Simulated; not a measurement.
# (BeO)3 ring (Be3O3): single points with varied inputs

Aim: run (BeO)3 ring (Be3O3) under a spread of inputs, and see what each costs and gives.

The runs use an electronic-structure code, Gaussian basis; the settings change from run to run.

**1. The molecule**

An earlier PBE0-D4/def2-SVP relaxation fixed the geometry.

6 atoms, charge 0, spin multiplicity 1.

Atoms are counted from 1 here; the program's logs count them from 0.

Bond lengths: Be1–O2 1.468 Å, Be1–O6 1.468 Å, O2–Be3 1.468 Å, Be3–O4 1.468 Å, O4–Be5 1.468 Å, Be5–O6 1.468 Å. Angles: O2–Be1–O6 141.0°, Be1–O2–Be3 99.0°, O2–Be3–O4 141.0°, Be3–O4–Be5 99.0°, O4–Be5–O6 141.0°, Be1–O6–Be5 99.0°.

**2. wB97X/def2-mTZVPP**

This run has relativity set to scalar.

in.yaml

```yaml
crystal:
  periodic: [false, false, false]
  atoms:
    - {symbol: Be, position_ang: [-1.276307, -0.159711, 0.078223]}
    - {symbol: O, position_ang: [-0.670338, -1.349664, -0.531320]}
    - {symbol: Be, position_ang: [0.735704, -0.928748, -0.506719]}
    - {symbol: O, position_ang: [1.582604, 0.198023, -0.096984]}
    - {symbol: Be, position_ang: [0.540611, 1.088466, 0.428490]}
    - {symbol: O, position_ang: [-0.912264, 1.151634, 0.628300]}
basis:
  gaussian: {orbitals: def2-mTZVPP}
hamiltonian: {xc: {name: wB97X}, pseudopotentials: {relativity: scalar}}
scf: {omitted_lower_state_checks: [starts]}
output: {forces: true}
```

Command:

```bash
$ dft run in.yaml --threads 4 --pin off --events-out ev --progress --plain --max-ram 3916MiB
```

The log of the run:

```text
Functional definition: wB97X
  name "wB97X"
  cite "Chai & Head-Gordon, J. Chem. Phys. 128, 084106 (2008) doi:10.1063/1.2834918"
  cite "Becke, J. Chem. Phys. 107, 8554 (1997) doi:10.1063/1.475007"
  parameter omega = 0.3/bohr
  parameter cx = 0.157706
  parameter cx1 = 0.726479
  parameter cx2 = 1.04760
  parameter cx3 = -5.70635
  parameter cx4 = 13.2794
  parameter css1 = -4.33879
  parameter css2 = 18.2308
  parameter css3 = -31.7430
  parameter css4 = 17.2901
  parameter cos1 = 2.37031
  parameter cos2 = -11.3995
  parameter cos3 = 6.58405
  parameter cos4 = -3.78132
  # The coefficients of nought are those of the uniform gas.
  exchange = spin_sum(e_x_unif_sr(omega)*poly(b97_u_x, 1 - cx, cx1, cx2, cx3, cx4)) + cx*exact_x_sr(omega)
      + exact_x_lr(omega)
  correlation = spin_sum(e_c_pw_same_spin*poly(b97_u_same, 1, css1, css2, css3, css4))
      + integral(e_c_pw_opposite_spin*poly(b97_u_opposite, 1, cos1, cos2, cos3, cos4))
these checks for a lower state are left out or cut short: starts
819 factors; their error is unknown
348 factors; integrals over basis functions are off by at most 1.4e-5 eV
mean field evaluation 1: about -7343.4653 eV, gradient 9.2e1 eV
mean field evaluation 2: about -7338.1259 eV, gradient 1.1e2 eV
mean field evaluation 4: about -7357.7786 eV, gradient 9.9e-1 eV
mean field evaluation 8: about -7357.7953 eV, gradient 7.2e-2 eV
mean field evaluation 16: about -7357.7953 eV, gradient 6.9e-5 eV
mean field -7357.79529442 eV, -270.3939897772 hartree, gradient 6.9e-5 eV, S^2 0.000000; 0 other end points of the search recorded, 0 dependent functions left out
the calculation of the forces begins
reference -7357.79523632 eV, -270.3939876420 hartree; 18, 18 occupied and 87, 87 virtual orbitals, 819 factors
Total energy: -7357.79523632 eV, -270.3939876420 hartree
Relativity: scalar
Atom 0 at    -1.276307    -0.159711     0.078223 Å, force     0.166180     0.021141    -0.010086 eV/Å
Atom 1 at    -0.670338    -1.349664    -0.531320 Å, force     0.100895     0.203143     0.079971 eV/Å
Atom 2 at     0.735704    -0.928748    -0.506719 Å, force    -0.095518     0.121129     0.066093 eV/Å
Atom 3 at     1.582604     0.198023    -0.096984 Å, force    -0.238612    -0.029839     0.014584 eV/Å
Atom 4 at     0.540611     1.088466     0.428490 Å, force    -0.070491    -0.141926    -0.055872 eV/Å
Atom 5 at    -0.912264     1.151634     0.628300 Å, force     0.137546    -0.173648    -0.094691 eV/Å
Dipole moment:     0.000014     0.000028     0.000011 e Å
Checks for a lower state left out: starts
```

Wall time 6 s (4 threads of Intel Xeon at 2.50GHz, shared host).

Largest force 0.241 eV/Å, dipole 0.00 D.

**3. CAM-B3LYP/def2-TZVPP**

This run has atoms shaken by 0.15 Å.

in.yaml

```yaml
crystal:
  periodic: [false, false, false]
  atoms:
    - {symbol: Be, position_ang: [-1.426282, -0.181577, -0.054790]}
    - {symbol: O, position_ang: [-0.764327, -1.295267, -0.448538]}
    - {symbol: Be, position_ang: [0.792083, -0.921328, -0.505113]}
    - {symbol: O, position_ang: [1.795730, 0.105181, -0.016158]}
    - {symbol: Be, position_ang: [0.420509, 1.109016, 0.631321]}
    - {symbol: O, position_ang: [-0.919814, 1.313208, 0.695377]}
basis:
  gaussian: {orbitals: def2-TZVPP}
hamiltonian: {xc: {name: CAM-B3LYP}}
scf: {omitted_lower_state_checks: [starts]}
```

The command is unchanged.

The log of the run:

```text
Functional definition: CAM-B3LYP
  name "CAM-B3LYP"
  cite "Yanai, Tew & Handy, Chem. Phys. Lett. 393, 51 (2004) doi:10.1016/j.cplett.2004.06.011"
  cite "Iikura, Tsuneda, Yanai & Hirao, J. Chem. Phys. 115, 3540 (2001) doi:10.1063/1.1383587"
  cite "Becke, Phys. Rev. A 38, 3098 (1988) doi:10.1103/PhysRevA.38.3098"
  cite "Lee, Yang & Parr, Phys. Rev. B 37, 785 (1988) doi:10.1103/PhysRevB.37.785"
  cite "Vosko, Wilk & Nusair, Can. J. Phys. 58, 1200 (1980) doi:10.1139/p80-159"
  parameter alpha = 0.19
  parameter beta = 0.46
  parameter omega = 0.33/bohr
  parameter ac = 0.81
  # Exact exchange under (alpha + beta erf(omega r))/r, Becke's under what is left of 1/r.
  exchange = (1 - alpha - beta)*b88_x + beta*b88_x_sr(omega) + alpha*exact_x + beta*exact_x_lr(omega)
  correlation = (1 - ac)*vwn5_c + ac*lyp_c
these checks for a lower state are left out or cut short: starts
876 factors; their error is unknown
279 factors; integrals over basis functions are off by at most 3.5e-5 eV
mean field evaluation 1: about -7334.3645 eV, gradient 9.9e1 eV
mean field evaluation 2: about -7304.3963 eV, gradient 1.6e2 eV
mean field evaluation 4: about -7350.8619 eV, gradient 1.1e1 eV
mean field evaluation 8: about -7351.0504 eV, gradient 1.2e-1 eV
mean field evaluation 16: about -7351.0578 eV, gradient 3.3e-5 eV
mean field -7351.05782200 eV, -270.1463922325 hartree, gradient 3.3e-5 eV, S^2 0.000000; 0 other end points of the search recorded, 0 dependent functions left out
reference -7351.05795585 eV, -270.1463971513 hartree; 18, 18 occupied and 132, 132 virtual orbitals, 876 factors
Total energy: -7351.05795585 eV, -270.1463971513 hartree
Checks for a lower state left out: starts
```

Run time: 3.4 s. Hardware: 4 threads of Intel Xeon at 2.50GHz, shared host.

**4. wB97/pcseg-2**

Set apart from the defaults: multiplicity 3, finite nuclei, a point charge of 0.50 e beside it, relativity set to scalar, the search for lower states set to full.

in.yaml

```yaml
crystal:
  periodic: [false, false, false]
  atoms:
    - {symbol: Be, position_ang: [-1.276307, -0.159711, 0.078223]}
    - {symbol: O, position_ang: [-0.670338, -1.349664, -0.531320]}
    - {symbol: Be, position_ang: [0.735704, -0.928748, -0.506719]}
    - {symbol: O, position_ang: [1.582604, 0.198023, -0.096984]}
    - {symbol: Be, position_ang: [0.540611, 1.088466, 0.428490]}
    - {symbol: O, position_ang: [-0.912264, 1.151634, 0.628300]}
basis:
  gaussian: {orbitals: pcseg-2, nuclear_model: gaussian, point_charges: [{charge: 0.50, position_ang: [6.164, 0.947, 0.771]}]}
magnetization: {spin_polarized: true, initial_magnetization: 2}
hamiltonian: {xc: {name: wB97}, pseudopotentials: {relativity: scalar}}
scf: {lower_state_search: full}
```

Same command.

The log of the run:

```text
Functional definition: wB97
  name "wB97"
  cite "Chai & Head-Gordon, J. Chem. Phys. 128, 084106 (2008) doi:10.1063/1.2834918"
  cite "Becke, J. Chem. Phys. 107, 8554 (1997) doi:10.1063/1.475007"
  parameter omega = 0.4/bohr
  parameter cx1 = 1.13116
  parameter cx2 = -2.74915
  parameter cx3 = 12.0900
  parameter cx4 = -5.71642
  parameter css1 = -2.55352
  parameter css2 = 11.8926
  parameter css3 = -26.9452
  parameter css4 = 17.0927
  parameter cos1 = 3.99051
  parameter cos2 = -17.0066
  parameter cos3 = 1.07292
  parameter cos4 = 8.88211
  # The coefficients of nought are those of the uniform gas.
  exchange = spin_sum(e_x_unif_sr(omega)*poly(b97_u_x, 1, cx1, cx2, cx3, cx4)) + exact_x_lr(omega)
  correlation = spin_sum(e_c_pw_same_spin*poly(b97_u_same, 1, css1, css2, css3, css4))
      + integral(e_c_pw_opposite_spin*poly(b97_u_opposite, 1, cos1, cos2, cos3, cos4))
861 factors; their error is unknown
336 factors; integrals over basis functions are off by at most 2.6e-5 eV
mean field evaluation 1: about -7341.5744 eV, gradient 5.4e1 eV
mean field evaluation 2: about -7337.7830 eV, gradient 6.5e1 eV
mean field evaluation 4: about -7352.3002 eV, gradient 3.7e0 eV
mean field evaluation 8: about -7352.4135 eV, gradient 1.6e-1 eV
mean field evaluation 16: about -7352.4202 eV, gradient 1.1e-1 eV
mean field evaluation 32: about -7352.1545 eV, gradient 5.4e0 eV
mean field evaluation 64: about -7352.4967 eV, gradient 4.3e-2 eV
mean field evaluation 96: about -7352.5065 eV, gradient 6.2e-1 eV
mean field evaluation 128: about -7352.5238 eV, gradient 4.6e-5 eV
mean field -7352.52379588 eV, -270.2002657789 hartree, gradient 1.8e-5 eV, S^2 2.008230; 14 other end points of the search recorded, 0 dependent functions left out
reference -7352.52379955 eV, -270.2002659137 hartree; 19, 17 occupied and 116, 118 virtual orbitals, 861 factors
Total energy: -7352.52379955 eV, -270.2002659137 hartree
Relativity: scalar
```

It took 59 s on 4 threads of Intel Xeon at 2.50GHz, shared host.

⟨S²⟩ 2.008.

**5. All runs side by side**

```tsv
level	charge	multiplicity	geometry	functions	energy (eV)	time
wB97X/def2-mTZVPP	0	1	relaxed	105	-7357.795	6 s
CAM-B3LYP/def2-TZVPP	0	1	shaken	150	-7351.058	3.4 s
wB97/pcseg-2	0	3	relaxed, point charge	135	-7352.524	59 s
```

**6. Outcome**

| quantity | value |
| --- | --- |
| runs | 3 |
| quickest | CAM-B3LYP/def2-TZVPP, 3.4 s |
| slowest | wB97/pcseg-2, 59 s |

In words: The runs differ in state or geometry as well as level, so their energies can't be set against each other. wB97/pcseg-2 took 18 times as long as CAM-B3LYP/def2-TZVPP. The jobs differ in tasks and options as well as level. At the PBE0-D4/def2-SVP geometry and in the same state, runs without warnings or point charges leave forces up to 0.24 eV/Å (wB97X/def2-mTZVPP).
